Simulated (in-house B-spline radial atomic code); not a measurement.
# Bk: ionisation energy by several methods

Wanted: one ionisation energy, Bk to configuration [Rn] 5f9 7s1, up the ladder of functionals.

Program: in-house B-spline radial atomic code version 1. Level of theory: non-relativistic, several functionals, spin-polarised; spherical all-electron atom at the radial basis limit. These are calculated values, not measurements, unless marked.

**Measured values to compare with.**

NIST Atomic Spectra Database reports: ionisation energy of Bk 6.19785 eV.

How close the calculation comes is told below.

### Step 1. What is computed

* element: berkelium (Z = 97)
* charge: 0
* electrons: 97
* configuration: [Rn] 5f9 7s2
* nucleus: point

Outer shells as boxes (Hund's rule):

[Rn] 5f9 7s2
```
[Rn] core
5f [↑↓][↑↓][↑ ][↑ ][↑ ][↑ ][↑ ]
7s [↑↓]
```

Where spins are not typed, each open shell is filled with up spins first.

### Step 2. revTPSS, a meta-GGA

The run's settings:

```ini
Z = 97
electrons = 97.0
configuration = [Rn] 5f9 7s2
hamiltonian = nr
method = revtpss,revtpss
spin_polarised = True
```

From the run's result record (rounded, not every field):

```text
status: converged
scf [iteration, energy, orbital gradient]:
  - [1, -29102.1155166, 0.139]
  - [2, -29102.1192365, 0.00245]
  - [3, -29102.1193276, 0.000947]
  - [4, -29102.1193398, 0.000454]
  - [5, -29102.1193421, 0.00017]
  - [6, -29102.1193427, 0.000149]
  - [7, -29102.1193436, 1.8e-05]
  - [8, -29102.1193436, 4.7e-06]
  - [9, -29102.1193436, 6.93e-07]
energy [hartree]: {"total": -29102.1193436, "kinetic": 29096.4959252, "nuclear": -69057.5769425, "coulomb": 11331.5705777, "xc": -472.608903955}
orbitals [hartree, bohr; first row names the columns]:
  - ["name", "occ", "eps", "<r>", "<r^2>", "<1/r>", "r_max", "density_at_nucleus", "spin_orbit_zeta"]
  - ["1s up", 1.0, -4122.7651, 0.015579, 0.00032419, 96.461, 0.010348, 287390.0, "-"]
  - ["1s down", 1.0, -4122.7651, 0.015579, 0.00032419, 96.461, 0.010348, 287390.0, "-"]
  - ["2s up", 1.0, -722.54247, 0.06508, 0.0049593, 22.921, 0.055898, 32396.0, "-"]
  - ["2s down", 1.0, -722.54061, 0.06508, 0.0049592, 22.922, 0.055898, 32397.0, "-"]
  - ["2p up", 3.0, -700.06872, 0.054861, 0.0036381, 22.964, 0.043248, "-", 83.737]
  - ["2p down", 3.0, -700.0676, 0.054861, 0.0036381, 22.964, 0.043248, "-", 83.737]
  - ["3s up", 1.0, -185.1606, 0.16136, 0.029638, 9.0696, 0.15058, 7570.2, "-"]
  - ["3s down", 1.0, -185.13026, 0.16136, 0.029637, 9.0702, 0.15057, 7571.2, "-"]
  - ["3p up", 3.0, -174.09778, 0.15285, 0.026978, 9.035, 0.14095, "-", 19.118]
  - ["3p down", 3.0, -174.06992, 0.15285, 0.026976, 9.0356, 0.14094, "-", 19.121]
  - ["3d up", 5.0, -153.57465, 0.13214, 0.020304, 8.9932, 0.1096, "-", 3.224]
  - ["3d down", 5.0, -153.55378, 0.13213, 0.020301, 8.9938, 0.1096, "-", 3.2246]
  - ["4s up", 1.0, -47.913573, 0.34097, 0.13065, 4.1528, 0.32607, 2075.4, "-"]
  - ["4s down", 1.0, -47.903969, 0.34094, 0.13061, 4.1529, 0.32609, 2075.2, "-"]
  - ["4p up", 3.0, -42.712703, 0.33955, 0.13046, 4.0783, 0.32232, "-", 5.0594]
  - ["4p down", 3.0, -42.701418, 0.33951, 0.13042, 4.0784, 0.32234, "-", 5.0589]
  - ["4d up", 5.0, -33.034763, 0.33377, 0.12775, 3.9358, 0.30901, "-", 0.78351]
  - ["4d down", 5.0, -33.019277, 0.33371, 0.12769, 3.9359, 0.30905, "-", 0.78339]
  - ["5s up", 1.0, -10.423488, 0.69508, 0.53906, 1.9542, 0.66173, 545.63, "-"]
  - ["5s down", 1.0, -10.32768, 0.69382, 0.53717, 1.9588, 0.66088, 548.68, "-"]
  - ["5p up", 3.0, -8.3473127, 0.72149, 0.58337, 1.8654, 0.67924, "-", 1.2498]
  - ["5p down", 3.0, -8.2446951, 0.72, 0.5811, 1.8705, 0.6781, "-", 1.258]
  - ["4f up", 7.0, -19.554457, 0.31668, 0.11639, 3.7187, 0.25935, "-", 0.16902]
  - ["4f down", 7.0, -19.528451, 0.31661, 0.11631, 3.7189, 0.25943, "-", 0.16901]
  - ["5d up", 5.0, -4.6916165, 0.79235, 0.71196, 1.6676, 0.72152, "-", 0.16289]
  - ["5d down", 5.0, -4.5755175, 0.79073, 0.70959, 1.6728, 0.71951, "-", 0.16424]
  - ["6s up", 1.0, -1.419702, 1.5762, 2.7757, 0.81621, 1.4258, 97.727, "-"]
  - ["6s down", 1.0, -1.3449653, 1.6009, 2.8646, 0.8006, 1.4398, 92.63, "-"]
  - ["6p up", 3.0, -0.85171993, 1.7782, 3.5634, 0.71881, 1.5619, "-", 0.18371]
  - ["6p down", 3.0, -0.79428446, 1.8146, 3.7153, 0.70159, 1.5817, "-", 0.17132]
  - ["5f up", 7.0, -0.46458754, 1.1109, 1.4962, 1.1914, 0.85696, "-", 0.018464]
  - ["5f down", 2.0, -0.34638113, 1.1386, 1.5958, 1.1748, 0.85466, "-", 0.018078]
  - ["7s up", 1.0, -0.12414018, 4.7544, 25.437, 0.25676, 4.1171, 7.3931, "-"]
  - ["7s down", 1.0, -0.11934113, 4.8467, 26.404, 0.25124, 4.2111, 6.9318, "-"]
sum_r [bohr^k]: {"-1": 711.9338, "1": 60.77988, "2": 109.0663}
density_at_nucleus [bohr^-3]: 660156.2
spin_density_at_nucleus [bohr^-3]: 1.308585
mass_velocity [hartree]: -7653.456
darwin [hartree]: 5356.35
radius_at_0.001 [bohr]: 5.534
radius_enclosing [bohr]: {"0.5": 0.3369, "0.9": 1.427, "0.99": 4.624}
slater [hartree]:
  F0(5f up,5f up): 0.82098
  F2(5f up,5f up): 0.4078
  F4(5f up,5f up): 0.26636
  F6(5f up,5f up): 0.19562
  F0(5f up,5f down): 0.8125
  F2(5f up,5f down): 0.4015
  F4(5f up,5f down): 0.26167
  F6(5f up,5f down): 0.192
  F0(5f up,7s up): 0.24432
  G3(5f up,7s up): 0.0072105
  F0(5f up,7s down): 0.23953
  F0(5f down,5f down): 0.80419
  F2(5f down,5f down): 0.39541
  F4(5f down,5f down): 0.25717
  F6(5f down,5f down): 0.18852
  F0(5f down,7s up): 0.24402
  F0(5f down,7s down): 0.23925
  G3(5f down,7s down): 0.0073093
  F0(7s up,7s up): 0.1898
  F0(7s up,7s down): 0.18797
  F0(7s down,7s down): 0.18621
ionisation_energy [hartree]: 0.187582252
```

Run time: 0.67 s. Hardware: 1 thread, shared host.

The run also solves the next ion with the same method; the record keeps the difference, ionisation_energy. radius_at_0.001 is where the density falls to 0.001 electrons per bohr³. Meta-GGA runs start from a PBE run whose iterations are not counted.

Radial density 4πr²n(r) and radial functions P(r) = rR(r):

| r (bohr) | 4πr²n | 5f down | 7s down |
| --- | --- | --- | --- |
| 0.00180 | 18.96 | 0.0000 | 0.0140 |
| 0.00291 | 39.97 | 0.0000 | 0.0202 |
| 0.00472 | 74.20 | 0.0000 | 0.0269 |
| 0.00764 | 111.7 | 0.0001 | 0.0305 |
| 0.0124 | 126.0 | 0.0003 | 0.0239 |
| 0.0200 | 117.4 | 0.0020 | -0.0010 |
| 0.0324 | 150.7 | 0.0102 | -0.0382 |
| 0.0524 | 180.5 | 0.0451 | -0.0427 |
| 0.0849 | 158.5 | 0.1584 | 0.0287 |
| 0.137 | 171.8 | 0.3855 | 0.0608 |
| 0.222 | 123.1 | 0.5288 | -0.0689 |
| 0.360 | 103.2 | 0.1101 | -0.0241 |
| 0.583 | 45.66 | -0.7261 | 0.1354 |
| 0.943 | 28.50 | -0.9981 | -0.1163 |
| 1.53 | 10.84 | -0.6235 | -0.1726 |
| 2.47 | 2.487 | -0.2322 | 0.2388 |
| 4.00 | 0.6167 | -0.0497 | 0.5158 |
| 6.47 | 0.2265 | -0.0060 | 0.3411 |
| 10.5 | 0.008791 | -0.0002 | 0.0687 |
| 17.0 | 1.801e-05 | 0.0000 | 0.0032 |

Clear maxima of the radial density (full grid of the record): 0.012, 0.052, 0.11, 0.28 bohr.

### Step 3. PBEsol, a GGA

The run's settings:

```ini
Z = 97
electrons = 97.0
configuration = [Rn] 5f9 7s2
hamiltonian = nr
method = pbesol
spin_polarised = True
```

Result record:

```text
status: converged
iterations: 11
energy [hartree]: {"total": -29099.1651088, "kinetic": 29093.0944566, "nuclear": -69055.2376396, "coulomb": 11332.6240891, "xc": -469.646014869}
orbitals [hartree, bohr; first row names the columns]:
  - ["name", "occ", "eps", "<r>"]
  - ["1s up", 1.0, -4119.71, 0.015586]
  - ["1s down", 1.0, -4119.71, 0.015586]
  - ["2s up", 1.0, -722.16312, 0.065099]
  - ["2s down", 1.0, -722.16031, 0.065098]
  - ["2p up", 3.0, -700.02826, 0.054855]
  - ["2p down", 3.0, -700.02664, 0.054855]
  - ["3s up", 1.0, -185.03436, 0.16142]
  - ["3s down", 1.0, -185.00324, 0.16141]
  - ["3p up", 3.0, -174.06605, 0.15285]
  - ["3p down", 3.0, -174.03729, 0.15285]
  - ["3d up", 5.0, -153.55181, 0.13213]
  - ["3d down", 5.0, -153.53029, 0.13213]
  - ["4s up", 1.0, -47.814131, 0.34126]
  - ["4s down", 1.0, -47.800425, 0.34122]
  - ["4p up", 3.0, -42.654394, 0.33971]
  - ["4p down", 3.0, -42.639902, 0.33966]
  - ["4d up", 5.0, -33.002212, 0.33386]
  - ["4d down", 5.0, -32.985344, 0.33379]
  - ["5s up", 1.0, -10.383801, 0.69471]
  - ["5s down", 1.0, -10.281322, 0.69356]
  - ["5p up", 3.0, -8.3188759, 0.721]
  - ["5p down", 3.0, -8.2124783, 0.71974]
  - ["4f up", 7.0, -19.54734, 0.31671]
  - ["4f down", 7.0, -19.522151, 0.31663]
  - ["5d up", 5.0, -4.672639, 0.79206]
  - ["5d down", 5.0, -4.559168, 0.79088]
  - ["6s up", 1.0, -1.4023329, 1.5747]
  - ["6s down", 1.0, -1.3315647, 1.5962]
  - ["6p up", 3.0, -0.83887631, 1.7823]
  - ["6p down", 3.0, -0.78404571, 1.8168]
  - ["5f up", 7.0, -0.45980493, 1.1123]
  - ["5f down", 2.0, -0.35191354, 1.1386]
  - ["7s up", 1.0, -0.12310345, 4.66]
  - ["7s down", 1.0, -0.1187983, 4.752]
sum_r [bohr^k]: {"-1": 711.9097, "1": 60.61312, "2": 107.3165}
ionisation_energy [hartree]: 0.190205316
```

Run time: 0.38 s. Hardware: 1 thread, shared host.

### Step 4. SCAN, a meta-GGA

The run's settings:

```ini
Z = 97
electrons = 97.0
configuration = [Rn] 5f9 7s2
hamiltonian = nr
method = scan,scan
spin_polarised = True
```

Result record:

```text
status: converged
iterations: 18
energy [hartree]: {"total": -29106.3393135, "kinetic": 29100.7836144, "nuclear": -69062.4399776, "coulomb": 11332.2185626, "xc": -476.901512938}
orbitals [hartree, bohr; first row names the columns]:
  - ["name", "occ", "eps", "<r>"]
  - ["1s up", 1.0, -4124.5354, 0.015584]
  - ["1s down", 1.0, -4124.5355, 0.015584]
  - ["2s up", 1.0, -723.91547, 0.065059]
  - ["2s down", 1.0, -723.9108, 0.065059]
  - ["2p up", 3.0, -701.50242, 0.054843]
  - ["2p down", 3.0, -701.49975, 0.054843]
  - ["3s up", 1.0, -186.01328, 0.16126]
  - ["3s down", 1.0, -185.99157, 0.16126]
  - ["3p up", 3.0, -174.83578, 0.15282]
  - ["3p down", 3.0, -174.81374, 0.15282]
  - ["3d up", 5.0, -153.99485, 0.13223]
  - ["3d down", 5.0, -153.97336, 0.13223]
  - ["4s up", 1.0, -48.406857, 0.34039]
  - ["4s down", 1.0, -48.396667, 0.34037]
  - ["4p up", 3.0, -43.118659, 0.33917]
  - ["4p down", 3.0, -43.10616, 0.33914]
  - ["4d up", 5.0, -33.283973, 0.33376]
  - ["4d down", 5.0, -33.266225, 0.33371]
  - ["5s up", 1.0, -10.620465, 0.69441]
  - ["5s down", 1.0, -10.493724, 0.69374]
  - ["5p up", 3.0, -8.5001418, 0.72068]
  - ["5p down", 3.0, -8.3683534, 0.72025]
  - ["4f up", 7.0, -19.684731, 0.31678]
  - ["4f down", 7.0, -19.655202, 0.31669]
  - ["5d up", 5.0, -4.7689095, 0.79122]
  - ["5d down", 5.0, -4.6296101, 0.79195]
  - ["6s up", 1.0, -1.4077451, 1.5819]
  - ["6s down", 1.0, -1.3807518, 1.5998]
  - ["6p up", 3.0, -0.84351629, 1.7944]
  - ["6p down", 3.0, -0.81300837, 1.812]
  - ["5f up", 7.0, -0.47501281, 1.1087]
  - ["5f down", 2.0, -0.34023448, 1.1402]
  - ["7s up", 1.0, -0.12814757, 4.6334]
  - ["7s down", 1.0, -0.11907239, 4.884]
sum_r [bohr^k]: {"-1": 711.9839, "1": 60.72615, "2": 108.4207}
ionisation_energy [hartree]: 0.181817037
```

Wall time 0.8 s (1 thread, shared host).

### Step 5. OLYP, a GGA

The run's settings:

```ini
Z = 97
electrons = 97.0
configuration = [Rn] 5f9 7s2
hamiltonian = nr
method = optx,lyp
spin_polarised = True
```

Result record:

```text
status: converged
iterations: 12
energy [hartree]: {"total": -29115.3766151, "kinetic": 29110.7448097, "nuclear": -69083.6262488, "coulomb": 11343.6917037, "xc": -486.186879604}
orbitals [hartree, bohr; first row names the columns]:
  - ["name", "occ", "eps", "<r>"]
  - ["1s up", 1.0, -4120.6041, 0.015585]
  - ["1s down", 1.0, -4120.604, 0.015585]
  - ["2s up", 1.0, -722.61735, 0.065088]
  - ["2s down", 1.0, -722.61414, 0.065088]
  - ["2p up", 3.0, -700.46871, 0.054849]
  - ["2p down", 3.0, -700.46683, 0.054848]
  - ["3s up", 1.0, -185.22897, 0.16137]
  - ["3s down", 1.0, -185.19593, 0.16137]
  - ["3p up", 3.0, -174.25826, 0.15281]
  - ["3p down", 3.0, -174.22775, 0.15281]
  - ["3d up", 5.0, -153.77563, 0.13208]
  - ["3d down", 5.0, -153.75272, 0.13207]
  - ["4s up", 1.0, -47.891394, 0.34106]
  - ["4s down", 1.0, -47.876222, 0.34101]
  - ["4p up", 3.0, -42.730072, 0.3395]
  - ["4p down", 3.0, -42.713988, 0.33943]
  - ["4d up", 5.0, -33.083642, 0.33356]
  - ["4d down", 5.0, -33.064904, 0.33348]
  - ["5s up", 1.0, -10.410533, 0.69435]
  - ["5s down", 1.0, -10.302165, 0.69311]
  - ["5p up", 3.0, -8.3443435, 0.72056]
  - ["5p down", 3.0, -8.2317034, 0.71913]
  - ["4f up", 7.0, -19.62605, 0.31631]
  - ["4f down", 7.0, -19.598531, 0.31622]
  - ["5d up", 5.0, -4.6967246, 0.79122]
  - ["5d down", 5.0, -4.5756648, 0.78968]
  - ["6s up", 1.0, -1.4095508, 1.5689]
  - ["6s down", 1.0, -1.3323544, 1.5948]
  - ["6p up", 3.0, -0.84210203, 1.7698]
  - ["6p down", 3.0, -0.78434089, 1.8094]
  - ["5f up", 7.0, -0.47473401, 1.105]
  - ["5f down", 2.0, -0.35733693, 1.1327]
  - ["7s up", 1.0, -0.1117021, 4.7816]
  - ["7s down", 1.0, -0.1080531, 4.8697]
sum_r [bohr^k]: {"-1": 712.2023, "1": 60.6968, "2": 109.7183}
ionisation_energy [hartree]: 0.185000423
```

It took 0.39 s on 1 thread, shared host.

### Step 6. TPSS, a meta-GGA

The run's settings:

```ini
Z = 97
electrons = 97.0
configuration = [Rn] 5f9 7s2
hamiltonian = nr
method = tpss,tpss
spin_polarised = True
```

Result record:

```text
status: converged
iterations: 9
energy [hartree]: {"total": -29104.0257823, "kinetic": 29098.4682567, "nuclear": -69059.4435107, "coulomb": 11331.4809592, "xc": -474.531487527}
orbitals [hartree, bohr; first row names the columns]:
  - ["name", "occ", "eps", "<r>"]
  - ["1s up", 1.0, -4122.7753, 0.01558]
  - ["1s down", 1.0, -4122.7753, 0.01558]
  - ["2s up", 1.0, -722.56989, 0.065077]
  - ["2s down", 1.0, -722.56881, 0.065077]
  - ["2p up", 3.0, -700.19439, 0.054852]
  - ["2p down", 3.0, -700.19377, 0.054852]
  - ["3s up", 1.0, -185.17912, 0.16134]
  - ["3s down", 1.0, -185.14824, 0.16133]
  - ["3p up", 3.0, -174.13423, 0.15283]
  - ["3p down", 3.0, -174.10608, 0.15282]
  - ["3d up", 5.0, -153.57086, 0.13214]
  - ["3d down", 5.0, -153.55025, 0.13213]
  - ["4s up", 1.0, -47.938085, 0.34084]
  - ["4s down", 1.0, -47.930602, 0.34083]
  - ["4p up", 3.0, -42.73662, 0.33942]
  - ["4p down", 3.0, -42.727375, 0.3394]
  - ["4d up", 5.0, -33.039392, 0.33372]
  - ["4d down", 5.0, -33.025559, 0.33368]
  - ["5s up", 1.0, -10.434246, 0.69523]
  - ["5s down", 1.0, -10.335313, 0.69389]
  - ["5p up", 3.0, -8.3576467, 0.72156]
  - ["5p down", 3.0, -8.2517014, 0.72005]
  - ["4f up", 7.0, -19.550318, 0.31668]
  - ["4f down", 7.0, -19.524906, 0.31662]
  - ["5d up", 5.0, -4.6961512, 0.79235]
  - ["5d down", 5.0, -4.5770953, 0.7909]
  - ["6s up", 1.0, -1.4150435, 1.5769]
  - ["6s down", 1.0, -1.3420281, 1.6005]
  - ["6p up", 3.0, -0.84792696, 1.7801]
  - ["6p down", 3.0, -0.79173763, 1.8157]
  - ["5f up", 7.0, -0.46386891, 1.1106]
  - ["5f down", 2.0, -0.3456407, 1.1396]
  - ["7s up", 1.0, -0.12214091, 4.7533]
  - ["7s down", 1.0, -0.11782714, 4.8394]
sum_r [bohr^k]: {"-1": 711.953, "1": 60.78094, "2": 109.0695}
ionisation_energy [hartree]: 0.18688315
```

Run time: 0.63 s. Hardware: 1 thread, shared host.

### Step 7. PBE, a GGA

The run's settings:

```ini
Z = 97
electrons = 97.0
configuration = [Rn] 5f9 7s2
hamiltonian = nr
method = pbe,pbe
spin_polarised = True
```

Result record:

```text
status: converged
iterations: 11
energy [hartree]: {"total": -29104.7107667, "kinetic": 29099.1437541, "nuclear": -69061.8324334, "coulomb": 11333.2129423, "xc": -475.235029654}
orbitals [hartree, bohr; first row names the columns]:
  - ["name", "occ", "eps", "<r>"]
  - ["1s up", 1.0, -4120.7313, 0.015583]
  - ["1s down", 1.0, -4120.7313, 0.015583]
  - ["2s up", 1.0, -722.30836, 0.065089]
  - ["2s down", 1.0, -722.30603, 0.065089]
  - ["2p up", 3.0, -700.11792, 0.054851]
  - ["2p down", 3.0, -700.11663, 0.05485]
  - ["3s up", 1.0, -185.06859, 0.16139]
  - ["3s down", 1.0, -185.03671, 0.16138]
  - ["3p up", 3.0, -174.08468, 0.15283]
  - ["3p down", 3.0, -174.05541, 0.15283]
  - ["3d up", 5.0, -153.56148, 0.13212]
  - ["3d down", 5.0, -153.53999, 0.13211]
  - ["4s up", 1.0, -47.834527, 0.34111]
  - ["4s down", 1.0, -47.822867, 0.34107]
  - ["4p up", 3.0, -42.667114, 0.33958]
  - ["4p down", 3.0, -42.654581, 0.33954]
  - ["4d up", 5.0, -33.006567, 0.33377]
  - ["4d down", 5.0, -32.99133, 0.33371]
  - ["5s up", 1.0, -10.39124, 0.69477]
  - ["5s down", 1.0, -10.287349, 0.69354]
  - ["5p up", 3.0, -8.3243823, 0.72107]
  - ["5p down", 3.0, -8.2162517, 0.71972]
  - ["4f up", 7.0, -19.544428, 0.31666]
  - ["4f down", 7.0, -19.519995, 0.31659]
  - ["5d up", 5.0, -4.6757666, 0.79204]
  - ["5d down", 5.0, -4.5599947, 0.79077]
  - ["6s up", 1.0, -1.4001863, 1.5752]
  - ["6s down", 1.0, -1.3288398, 1.5971]
  - ["6p up", 3.0, -0.83696482, 1.783]
  - ["6p down", 3.0, -0.78188756, 1.8178]
  - ["5f up", 7.0, -0.45990016, 1.1116]
  - ["5f down", 2.0, -0.34964404, 1.1387]
  - ["7s up", 1.0, -0.1227982, 4.6767]
  - ["7s down", 1.0, -0.11826474, 4.7738]
sum_r [bohr^k]: {"-1": 711.9777, "1": 60.6498, "2": 107.7849}
ionisation_energy [hartree]: 0.191098825
```

It took 0.35 s on 1 thread, shared host.

### Step 8. The ladder

| method | rung | total energy (hartree) | ΔSCF (eV) | −ε highest (eV) | ΔSCF less tabulated (eV) |
| --- | --- | --- | --- | --- | --- |
| PBEsol | GGA | -29099.1651 | 5.176 | 3.233 (7s down) | -1.022 |
| OLYP | GGA | -29115.3766 | 5.034 | 2.940 (7s down) | -1.164 |
| PBE | GGA | -29104.7108 | 5.200 | 3.218 (7s down) | -0.998 |
| revTPSS | meta-GGA | -29102.1193 | 5.104 | 3.247 (7s down) | -1.093 |
| SCAN | meta-GGA | -29106.3393 | 4.947 | 3.240 (7s down) | -1.250 |
| TPSS | meta-GGA | -29104.0258 | 5.085 | 3.206 (7s down) | -1.113 |

What this shows: Against the tabulated ionisation energy, 6.19785 ± 0.00025 eV (measured; NIST Atomic Spectra Database), the best here is PBE (-0.998 eV) and the worst SCAN (-1.250 eV, or 20 %). All methods miss on the same side by much the same amount, which points to something that they share. These runs lack relativity altogether, which can outweigh the gaps between the methods, so the nearest may be so by luck. These runs leave out relativity, which matters at this nuclear charge. Open shells are averaged (over orientations, and over spins where the run is restricted), while tables refer to the lowest levels. For the semilocal functionals minus the highest level recovers only 58 to 65 % of their own ΔSCF value, a mark of self-interaction.

What each method cost (CPU seconds, one thread, shared host; runs marked * also made radial tables):

| method | CPU time | miss (eV) |
| --- | --- | --- |
| PBE | 0.35 s | -0.998 |
| PBEsol* | 0.38 s | -1.022 |
| OLYP | 0.39 s | -1.164 |
| TPSS | 0.63 s | -1.113 |
| revTPSS* | 0.67 s | -1.093 |
| SCAN | 0.8 s | -1.250 |
